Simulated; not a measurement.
# Ca2CuS2O2 under changes of volume

One of the cells (16.508 Å³/atom); the others are scaled copies at fixed shape and fractional positions:

```
Cu Ca S O
1.0
     3.86250    0.00000    0.00000
     0.00000    3.86250    0.00000
     0.00000    0.00000    7.74547
Cu Ca S O
1 2 2 2
Direct
  0.00000 0.00000 0.50000
  0.50000 0.50000 0.29189
  0.50000 0.50000 0.70811
  0.00000 0.00000 0.13831
  0.00000 0.00000 0.86169
  0.50000 0.00000 0.50000
  0.00000 0.50000 0.50000
```

The cell comes from a database or a generator and needn't be the stable form of this composition.

```yaml
Program: an electronic-structure code
Functional: PBE
Potentials_or_basis: built-in PAW
Cutoff: "420 eV (not typed: the program's choice for these potentials)"
k_mesh: 7 × 7 × 4
Occupations: fermi-dirac, width 0.05 eV
Spin: no spin polarisation
```

```csv
volume (Å³/atom),energy over the lowest point (meV/atom),pressure (GPa),largest force (eV/Å)
15.517,18.51,6.3,0.404
15.847,8.00,4.0,0.285
16.178,?,?,?
16.508,0.00,0.1,0.168
16.838,1.63,-1.6,0.248
17.168,6.49,-3.1,0.322
17.498,14.29,-4.4,0.392
```

Question: What does the run at 16.178 Å³/atom give?

Answer: Energy over the lowest point 1.98 meV/atom; pressure 2.0 GPa; largest force 0.174 eV/Å.

Worked out: A Birch-Murnaghan fit of order 3 (a polynomial in V^(-2/3)) to the other rows has its minimum at 16.52 Å³/atom with B0 = V·E''(V) = 87 GPa and B' = 4.4 at fixed shape and positions, which overstates the stiffness. It gives 1.98 meV/atom at 16.178 Å³/atom, against the run's 1.98, and -dE/dV = 1.9 GPa, against 2.0.

Energies are extrapolated to zero smearing.

Caveats: an odd number of electrons without spin polarisation forces a metal; a magnetic or distorted state may lie lower; the run has no spin polarisation.

Cost: 7 timed runs behind this (PBE single point; inputs of 7 atoms) took 1.7 to 2.8 s of wall time each (median 2.2 s), on 4 threads of Intel Xeon 6975P-C (Granite Rapids). Launch command: `dft run input.yaml --threads 4 --pin off --max-ram 10240MiB --backend cpu --events-out ev --progress --plain --runs-dir out`. The hosts were shared, and the program was a development build.
